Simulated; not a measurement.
# GeP2H+ (quintet): correlated methods under varied settings

Aim: run GeP2H+ (quintet) at one geometry under a spread of methods and options, and see what each costs and gives.

Method: the settings change from run to run; program: unnamed code, Gaussian basis.

28 further runs of the same task are left out: 5 for a known fault of the program, 12 that didn't finish, 11 set aside as unsound or not needed. Runs told in other sessions of the task aren't counted.

### Step 1. What is computed

The geometry is a PBE0/def2-TZVP stationary point (not a proven minimum) of the parent state, kept for this charge and spin. No spin-orbit coupling is included. The filled d shell of Ge may be among the frozen orbitals whatever the setting's name suggests.

4 atoms, charge 1, spin multiplicity 5.

Atoms are counted from 1 here; the program's logs count them from 0.

Bond lengths: Ge1–P2 2.289 Å, P2–P3 2.054 Å, P3–H4 1.427 Å. Angles: Ge1–P2–P3 112.1°, P2–P3–H4 94.2°.

### Step 2. BCCD(T) on UHF/6-31G

in.yaml reads:

```yaml
crystal:
  periodic: [false, false, false]
  atoms:
    - {symbol: Ge, position_ang: [0.000000, -0.153216, 1.323318]}
    - {symbol: P, position_ang: [0.000000, 0.855685, -0.731683]}
    - {symbol: P, position_ang: [0.000000, -0.512012, -2.264712]}
    - {symbol: H, position_ang: [0.000000, 0.480978, -3.290095]}
basis:
  gaussian: {orbitals: 6-31G, point_charges: [{charge: -0.50, position_ang: [4.809, 0.402, -0.769]}]}
total_charge: 1
magnetization: {spin_polarized: true, initial_magnetization: 4}
correlation: {method: bccd_t, electrons: outside_noble_gas}
accuracy: high
scf: {lower_state_search: off}
```

Launch:

```bash
dft run in.yaml --threads 1 --pin off --events-out ev --progress --plain --max-ram 2393MiB
```

The program printed (excerpt; [...] marks lines left out):

```text
Functional definition: HF
  name "HF"
  cite "Fock, Z. Phys. 61, 126 (1930) doi:10.1007/BF01340294"
  parent pbe
[...]
1043 factors; integrals over basis functions are off by at most 5.8e-9 eV
[...]
mean field -75012.65582314 eV, -2756.6642560960 hartree, gradient 2.7e-8 eV, S^2 6.009477; 0 other end points of the search recorded, 0 dependent functions left out
24 core orbitals not correlated: weight in the atoms' cores, before any rotation towards them, 0.999 or more for the frozen orbitals, at most 0.000 for the correlated occupied ones
reference -75012.65582314 eV, -2756.6642560960 hartree; 9, 5 occupied and 24, 28 virtual orbitals, 1043 factors
second order -2.63043563 eV of doubles, -0.00000000 eV of singles
cycle   1  -3.18697130 eV  change   -5.6e-1 eV  update   8.5e-2
[...]
cycle  49  -3.51831721 eV  change   1.0e-10 eV  update   1.4e-9
perturbative correction -0.10889396 eV, -0.0040017791 hartree
Total energy: -75016.28303430 eV, -2756.7975536478 hartree
Checks for a lower state left out: stability, starts, cluster_reference, orbital_swaps, neighbouring_geometries, increment
```

Wall time 7 s (1 thread of Arm Neoverse V1, shared host).

From the report: ⟨S²⟩ of the determinant 6.009 (pure quintet: 6.00); correlation -3.6272 eV; largest double amplitude 0.06.

### Step 3. CCSD(T) on UHF/STO-3G

in.yaml, as its differences from that of step 2:

```diff
@@ -8,7 +8,6 @@
 basis:
-  gaussian: {orbitals: 6-31G, point_charges: [{charge: -0.50, position_ang: [4.809, 0.402, -0.769]}]}
+  gaussian: {orbitals: STO-3G}
 total_charge: 1
 magnetization: {spin_polarized: true, initial_magnetization: 4}
-correlation: {method: bccd_t, electrons: outside_noble_gas}
-accuracy: high
+correlation: {method: ccsd_t, electrons: outside_noble_gas}
 scf: {lower_state_search: off}
```

Launched as before.

The program printed (excerpt; [...] marks lines left out):

```text
Functional definition: HF
  name "HF"
  cite "Fock, Z. Phys. 61, 126 (1930) doi:10.1007/BF01340294"
  parent pbe
[...]
378 factors; integrals over basis functions are off by at most 1.5e-5 eV
[...]
mean field -74175.04334232 eV, -2725.8825651803 hartree, gradient 4.1e-6 eV, S^2 6.007189; 0 other end points of the search recorded, 0 dependent functions left out
24 core orbitals not correlated, not the lowest: weight in the atoms' cores, before any rotation towards them, 0.644 or more for the frozen orbitals, at most 0.510 for the correlated occupied ones
reference -74175.04334232 eV, -2725.8825651803 hartree; 9, 5 occupied and 4, 8 virtual orbitals, 378 factors
second order -1.51559913 eV of doubles, -0.00000000 eV of singles
cycle   1  -1.96278934 eV  change   -4.5e-1 eV  update   8.0e-2
[...]
cycle  15  -2.35473096 eV  change   -3.2e-6 eV  update   4.1e-6
perturbative correction -0.04969932 eV, -0.0018264164 hartree
Total energy: -74177.44777261 eV, -2725.9709263633 hartree
Checks for a lower state left out: stability, starts, cluster_reference, orbital_swaps, neighbouring_geometries, increment
```

Run time: 0.51 s. Hardware: 1 thread of Arm Neoverse V1, shared host.

From the report: ⟨S²⟩ of the determinant 6.007 (pure quintet: 6.00); correlation -2.4044 eV; T1 0.031; largest double amplitude 0.10.

### Step 4. CCSD(T) on UHF/cc-pVDZ

in.yaml, as its differences from that of step 3:

```diff
@@ -8,6 +8,7 @@
 basis:
-  gaussian: {orbitals: STO-3G}
+  gaussian: {orbitals: cc-pVDZ, fitting: {mean_field: def2-universal-jkfit}}
 total_charge: 1
 magnetization: {spin_polarized: true, initial_magnetization: 4}
-correlation: {method: ccsd_t, electrons: outside_noble_gas}
-scf: {lower_state_search: off}
+correlation: {method: ccsd_t, electrons: outside_noble_gas, diis_vectors: 1}
+scf: {omitted_lower_state_checks: [cluster_reference]}
+output: {forces: true}
```

The command is unchanged.

The program printed (excerpt; [...] marks lines left out):

```text
Functional definition: HF
  name "HF"
  cite "Fock, Z. Phys. 61, 126 (1930) doi:10.1007/BF01340294"
  parent pbe
[...]
540 factors; integrals over basis functions are off by at most 3.8e-1 eV
[...]
mean field -75022.75722031 eV, -2757.0354755951 hartree, gradient 2.2e-6 eV, S^2 6.033722; 15 other end points of the search recorded, 0 dependent functions left out
24 core orbitals not correlated: weight in the atoms' cores, before any rotation towards them, 1.000 or more for the frozen orbitals, at most 0.000 for the correlated occupied ones
reference -75022.75722031 eV, -2757.0354755951 hartree; 9, 5 occupied and 35, 39 virtual orbitals, 540 factors
second order -6.07247375 eV of doubles, -0.00000000 eV of singles
cycle   1  -6.96091329 eV  change   -8.9e-1 eV  update   9.7e-2
[...]
cycle  43  -7.42413132 eV  change    1.4e-9 eV  update   1.5e-7
perturbative correction -0.29309050 eV, -0.0107708773 hartree
[...]
Total energy: -75030.47444213 eV, -2757.3190782662 hartree
Atom 0 at     0.000000    -0.153216     1.323318 Å, force     0.000000    -0.762038     1.750634 eV/Å
Atom 1 at     0.000000     0.855685    -0.731683 Å, force    -0.000000     3.350396     1.399973 eV/Å
Atom 2 at     0.000000    -0.512012    -2.264712 Å, force     0.000000    -2.646165    -2.949100 eV/Å
Atom 3 at     0.000000     0.480978    -3.290095 Å, force    -0.000000     0.057807    -0.201507 eV/Å
Dipole moment:    -0.000000     0.165692    -0.377086 e Å
Checks for a lower state left out: cluster_reference
```

Run time: 24 s. Hardware: 1 thread of Arm Neoverse V1, shared host.

From the report: ⟨S²⟩ of the determinant 6.034 (pure quintet: 6.00); correlation -7.7172 eV; T1 0.033; largest double amplitude 0.06.

### Step 5. MRCISD+Q(relaxed)(4,7)/STO-3G

in.yaml reads:

```yaml
crystal:
  periodic: [false, false, false]
  atoms:
    - {symbol: Ge, position_ang: [0.000000, -0.153216, 1.323318]}
    - {symbol: P, position_ang: [0.000000, 0.855685, -0.731683]}
    - {symbol: P, position_ang: [0.000000, -0.512012, -2.264712]}
    - {symbol: H, position_ang: [0.000000, 0.480978, -3.290095]}
basis:
  gaussian: {orbitals: STO-3G}
total_charge: 1
magnetization: {spin_polarized: false, initial_magnetization: 4}
correlation: {method: fic_mrcisd_q_relaxed, electrons: outside_noble_gas, active_space: {window: {electrons: 4, orbitals: 7}}}
```

Launched as before.

The program printed (excerpt; [...] marks lines left out):

```text
Functional definition: HF
  name "HF"
  cite "Fock, Z. Phys. 61, 126 (1930) doi:10.1007/BF01340294"
  parent pbe
[...]
378 factors; integrals over basis functions are off by at most 1.5e-5 eV
[...]
mean field -74174.99764348 eV, -2725.8808857786 hartree, gradient 9.9e-6 eV, S^2 6.000000; 9 other end points of the search recorded, 0 dependent functions left out
reference -74174.99764348 eV, -2725.8808857786 hartree; 33, 29 occupied and 4, 8 virtual orbitals, 378 factors
state -74175.02675145 eV, -2725.8819554767 hartree
contracted CI cycle   1: correlation 0.00000000 eV, 0.0000000000 hartree, residual 8.06e0 eV
contracted CI cycle   2: correlation -2.03098732 eV, -0.0746374073 hartree, residual 2.02e0 eV
contracted CI cycle   3: correlation -2.18338136 eV, -0.0802377852 hartree, residual 9.09e-1 eV
contracted CI cycle   4: correlation -2.21898451 eV, -0.0815461767 hartree, residual 4.30e-1 eV
contracted CI cycle   5: correlation -2.22663919 eV, -0.0818274808 hartree, residual 2.13e-1 eV
contracted CI cycle   6: correlation -2.22871043 eV, -0.0819035975 hartree, residual 1.03e-1 eV
contracted CI cycle   7: correlation -2.22920113 eV, -0.0819216305 hartree, residual 5.10e-2 eV
contracted CI cycle   8: correlation -2.22931585 eV, -0.0819258465 hartree, residual 2.42e-2 eV
contracted CI cycle   9: correlation -2.22934261 eV, -0.0819268299 hartree, residual 1.18e-2 eV
contracted CI cycle  10: correlation -2.22934975 eV, -0.0819270922 hartree, residual 6.17e-3 eV
contracted CI cycle  11: correlation -2.22935166 eV, -0.0819271622 hartree, residual 2.98e-3 eV
contracted CI cycle  12: correlation -2.22935207 eV, -0.0819271775 hartree, residual 1.40e-3 eV
state -74175.02675145 eV, -2725.8819554767 hartree; corrected -74177.48781886 eV, -2725.9723980361 hartree
Total energy: -74177.48781886 eV, -2725.9723980361 hartree
```

Run time: 4.1 s. Hardware: 1 thread of Arm Neoverse V1, shared host.

From the report: 19 determinants; active occupations 1.00, 1.00, 1.00, 1.00, 0.00, 0.00, 0.00.

### Step 6. MP2 on UHF/cc-pVDZ

in.yaml reads:

```yaml
crystal:
  periodic: [false, false, false]
  atoms:
    - {symbol: Ge, position_ang: [0.000000, -0.153216, 1.323318]}
    - {symbol: P, position_ang: [0.000000, 0.855685, -0.731683]}
    - {symbol: P, position_ang: [0.000000, -0.512012, -2.264712]}
    - {symbol: H, position_ang: [0.000000, 0.480978, -3.290095]}
basis:
  gaussian: {orbitals: cc-pVDZ}
total_charge: 1
magnetization: {spin_polarized: true, initial_magnetization: 4}
correlation: {method: mp2, electrons: outside_noble_gas}
scf: {lower_state_search: off}
```

Same command.

The program printed (excerpt; [...] marks lines left out):

```text
Functional definition: HF
  name "HF"
  cite "Fock, Z. Phys. 61, 126 (1930) doi:10.1007/BF01340294"
  parent pbe
[...]
758 factors; integrals over basis functions are off by at most 1.2e-3 eV
[...]
mean field -75022.76023964 eV, -2757.0355865536 hartree, gradient 2.1e-6 eV, S^2 6.033721; 0 other end points of the search recorded, 0 dependent functions left out
24 core orbitals not correlated: weight in the atoms' cores, before any rotation towards them, 1.000 or more for the frozen orbitals, at most 0.000 for the correlated occupied ones
reference -75022.76023964 eV, -2757.0355865536 hartree; 9, 5 occupied and 35, 39 virtual orbitals, 758 factors
second order -6.07477971 eV of doubles, -0.00000000 eV of singles
Total energy: -75028.83501935 eV, -2757.2588305903 hartree
Checks for a lower state left out: stability, starts, cluster_reference, orbital_swaps, neighbouring_geometries, increment
```

Wall time 3.7 s (1 thread of Arm Neoverse V1, shared host).

From the report: ⟨S²⟩ of the determinant 6.034 (pure quintet: 6.00).

### Step 7. HF (UHF)/cc-pVDZ

in.yaml, as its differences from that of step 6:

```diff
@@ -11,3 +11,3 @@
 magnetization: {spin_polarized: true, initial_magnetization: 4}
-correlation: {method: mp2, electrons: outside_noble_gas}
-scf: {lower_state_search: off}
+hamiltonian: {xc: hf}
+output: {forces: true, orbitals: {seedname: orbitals}}
```

Same command.

The program printed (excerpt; [...] marks lines left out):

```text
Functional definition: HF
  name "HF"
  cite "Fock, Z. Phys. 61, 126 (1930) doi:10.1007/BF01340294"
  parent pbe
[...]
758 factors; integrals over basis functions are off by at most 1.2e-3 eV
[...]
mean field -75022.76023964 eV, -2757.0355865536 hartree, gradient 5.8e-6 eV, S^2 6.033722; 8 other end points of the search recorded, 0 dependent functions left out
[...]
reference -75022.76023964 eV, -2757.0355865536 hartree; 33, 29 occupied and 35, 39 virtual orbitals, 758 factors
Total energy: -75022.76023964 eV, -2757.0355865536 hartree
Atom 0 at     0.000000    -0.153216     1.323318 Å, force    -0.000000    -0.887338     2.252285 eV/Å
Atom 1 at     0.000000     0.855685    -0.731683 Å, force     0.000000     3.370388     1.061596 eV/Å
Atom 2 at     0.000000    -0.512012    -2.264712 Å, force     0.000000    -2.205226    -3.321868 eV/Å
Atom 3 at     0.000000     0.480978    -3.290095 Å, force    -0.000000    -0.277824     0.007987 eV/Å
Dipole moment:    -0.000000     0.249896    -0.300009 e Å
```

Run time: 14 s. Hardware: 1 thread of Arm Neoverse V1, shared host.

From the report: ⟨S²⟩ of the determinant 6.034 (pure quintet: 6.00).

### Step 8. CISD/cc-pVDZ

in.yaml, as its differences from that of step 7:

```diff
@@ -10,4 +10,5 @@
 total_charge: 1
-magnetization: {spin_polarized: true, initial_magnetization: 4}
-hamiltonian: {xc: hf}
-output: {forces: true, orbitals: {seedname: orbitals}}
+magnetization: {spin_polarized: false, initial_magnetization: 4}
+correlation: {active_space: {ras: {orbitals: [5, 4, 35], electrons: 14, max_holes: 2, max_particles: 2}, fixed_orbitals: true}}
+scf: {lower_state_search: off}
+output: {forces: true}
```

Same command.

The program printed (excerpt; [...] marks lines left out):

```text
Functional definition: HF
  name "HF"
  cite "Fock, Z. Phys. 61, 126 (1930) doi:10.1007/BF01340294"
  parent pbe
[...]
758 factors; integrals over basis functions are off by at most 1.2e-3 eV
[...]
mean field -75022.47307852 eV, -2757.0250335771 hartree, gradient 2.3e-6 eV, S^2 6.000000; 0 other end points of the search recorded, 0 dependent functions left out
reference -75022.47307852 eV, -2757.0250335771 hartree; 33, 29 occupied and 35, 39 virtual orbitals, 758 factors
state -75029.34123579 eV, -2757.2774337013 hartree
[...]
Total energy: -75029.34123579 eV, -2757.2774337013 hartree
Atom 0 at     0.000000    -0.153216     1.323318 Å, force     0.000000    -0.783919     1.869183 eV/Å
Atom 1 at     0.000000     0.855685    -0.731683 Å, force    -0.000000     3.297152     1.274406 eV/Å
Atom 2 at     0.000000    -0.512012    -2.264712 Å, force     0.000000    -2.423738    -3.063036 eV/Å
Atom 3 at     0.000000     0.480978    -3.290095 Å, force    -0.000000    -0.089495    -0.080554 eV/Å
Dipole moment:    -0.000000     0.183987    -0.332427 e Å
Checks for a lower state left out: starts, cluster_reference, orbital_swaps, neighbouring_geometries, increment
```

Run time: 41 s. Hardware: 1 thread of Arm Neoverse V1, shared host; peak memory 0.25 GiB.

From the report: 413,494 determinants.

### Step 9. BCCD(T) on UHF/cc-pVDZ

in.yaml reads:

```yaml
crystal:
  periodic: [false, false, false]
  atoms:
    - {symbol: Ge, position_ang: [0.000000, -0.153216, 1.323318]}
    - {symbol: P, position_ang: [0.000000, 0.855685, -0.731683]}
    - {symbol: P, position_ang: [0.000000, -0.512012, -2.264712]}
    - {symbol: H, position_ang: [0.000000, 0.480978, -3.290095]}
basis:
  gaussian: {orbitals: cc-pVDZ}
total_charge: 1
magnetization: {spin_polarized: true, initial_magnetization: 4}
correlation: {method: bccd_t, electrons: outside_noble_gas}
scf: {lower_state_search: light}
```

The command is unchanged.

The program printed (excerpt; [...] marks lines left out):

```text
Functional definition: HF
  name "HF"
  cite "Fock, Z. Phys. 61, 126 (1930) doi:10.1007/BF01340294"
  parent pbe
[...]
758 factors; integrals over basis functions are off by at most 1.2e-3 eV
[...]
mean field -75022.76023964 eV, -2757.0355865536 hartree, gradient 2.1e-6 eV, S^2 6.033721; 22 other end points of the search recorded, 0 dependent functions left out
determinant -75022.76023964 eV, -2757.0355865536 hartree, with singles and doubles -75030.18196988 eV, -2757.3083301091 hartree
determinant -75022.38247340 eV, -2757.0217039004 hartree, with singles and doubles -75029.64261730 eV, -2757.2885092673 hartree
determinant -75022.00028520 eV, -2757.0076587430 hartree, with singles and doubles -75029.80321123 eV, -2757.2944109856 hartree
determinant -75021.33836324 eV, -2756.9833335595 hartree, with singles and doubles -75029.60017579 eV, -2757.2869495707 hartree
[...]
determinant -75022.76023964 eV, -2757.0355865536 hartree, with singles and doubles -75030.18467275 eV, -2757.3084294377 hartree
determinant -75022.38247340 eV, -2757.0217039004 hartree, with singles and doubles -75029.64401297 eV, -2757.2885605573 hartree
determinant -75022.00028520 eV, -2757.0076587430 hartree, with singles and doubles -75029.80749426 eV, -2757.2945683838 hartree
24 core orbitals not correlated: weight in the atoms' cores, before any rotation towards them, 1.000 or more for the frozen orbitals, at most 0.000 for the correlated occupied ones
reference -75022.76023964 eV, -2757.0355865536 hartree; 9, 5 occupied and 35, 39 virtual orbitals, 758 factors
second order -6.07477971 eV of doubles, -0.00000000 eV of singles
cycle   1  -7.41154033 eV  change    1.3e-2 eV  update   1.4e-2
[...]
cycle  12  -7.40506648 eV  change    8.0e-7 eV  update   1.1e-5
perturbative correction -0.31880758 eV, -0.0117159624 hartree
Total energy: -75030.48411370 eV, -2757.3194336898 hartree
```

Run time: 55 s. Hardware: 1 thread of Arm Neoverse V1, shared host.

From the report: ⟨S²⟩ of the determinant 6.034 (pure quintet: 6.00); correlation -7.7239 eV; largest double amplitude 0.07.

### Step 10. BCCD/6-31G

in.yaml reads:

```yaml
crystal:
  periodic: [false, false, false]
  atoms:
    - {symbol: Ge, position_ang: [0.000000, -0.153216, 1.323318]}
    - {symbol: P, position_ang: [0.000000, 0.855685, -0.731683]}
    - {symbol: P, position_ang: [0.000000, -0.512012, -2.264712]}
    - {symbol: H, position_ang: [0.000000, 0.480978, -3.290095]}
basis:
  gaussian: {orbitals: 6-31G}
total_charge: 1
magnetization: {spin_polarized: false, initial_magnetization: 4}
hamiltonian: {xc: {name: r2SCAN}}
correlation: {method: bccd, electrons: outside_noble_gas}
```

The command is unchanged.

The program printed (excerpt; [...] marks lines left out):

```text
Functional definition: r2SCAN
  name "r2SCAN"
  cite "Furness, Kaplan, Ning, Perdew & Sun, J. Phys. Chem. Lett. 11, 8208 (2020) doi:10.1021/acs.jpclett.0c02405"
  cite "Furness, Kaplan, Ning, Perdew & Sun, J. Phys. Chem. Lett. 11, 9248 (2020) doi:10.1021/acs.jpclett.0c03077"
  parent r2scan
[...]
562 factors; integrals over basis functions are off by at most 3.7e-4 eV
[...]
mean field -75085.68243298 eV, -2759.3479345087 hartree, gradient 1.1e-6 eV, S^2 6.000000; 13 other end points of the search recorded, 0 dependent functions left out
[...]
24 core orbitals not correlated: weight in the atoms' cores, before any rotation towards them, 0.999 or more for the frozen orbitals, at most 0.000 for the correlated occupied ones
reference -75010.43544350 eV, -2756.5826586492 hartree; 9, 5 occupied and 24, 28 virtual orbitals, 562 factors
second order -3.14792032 eV of doubles, -0.34786284 eV of singles
cycle   1  -3.87876753 eV  change   -3.9e-1 eV  update   7.9e-2
[...]
cycle  13  -4.14074830 eV  change    8.7e-7 eV  update   1.7e-5
Total energy: -75014.57619179 eV, -2756.7348283425 hartree
```

It took 71 s on 1 thread of Arm Neoverse V1, shared host.

From the report: correlation -4.1407 eV; largest double amplitude 0.06.

### Step 11. All runs side by side

| level | correlated | functions | energy (eV) | time |
| --- | --- | --- | --- | --- |
| BCCD(T) on UHF/6-31G (beside a point charge) | outside noble gas | 57 | -75016.2830 | 7 s |
| CCSD(T) on UHF/STO-3G | outside noble gas | 37 | -74177.4478 | 0.51 s |
| CCSD(T) on UHF/cc-pVDZ | outside noble gas | 68 | -75030.4744 | 24 s |
| MRCISD+Q(relaxed)(4,7)/STO-3G | outside noble gas | 37 | -74177.4878 | 4.1 s |
| MP2 on UHF/cc-pVDZ | outside noble gas | 68 | -75028.8350 | 3.7 s |
| HF (UHF)/cc-pVDZ |  | 68 | -75022.7602 | 14 s |
| CISD/cc-pVDZ | outside noble gas | 68 | -75029.3412 | 41 s |
| BCCD(T) on UHF/cc-pVDZ | outside noble gas | 68 | -75030.4841 | 55 s |
| BCCD/6-31G (on r2SCAN orbitals) | outside noble gas | 57 | -75014.5762 | 71 s |

### Step 12. Summary of results

| quantity | value |
| --- | --- |
| runs | 9 |
| quickest | CCSD(T) on UHF/STO-3G, 0.51 s |
| slowest | BCCD/6-31G (on r2SCAN orbitals), 71 s |

What this shows: Total energies in different bases, with other cores or another treatment of relativity can't be set against each other. «valence» and «outside noble gas» are the program's key words; the logs give how many orbitals each freezes, and for Ga to Kr the 3d shell needn't follow the word's plain sense. BCCD/6-31G (on r2SCAN orbitals) took 138 times as long as CCSD(T) on UHF/STO-3G; the jobs differ in more than the method.
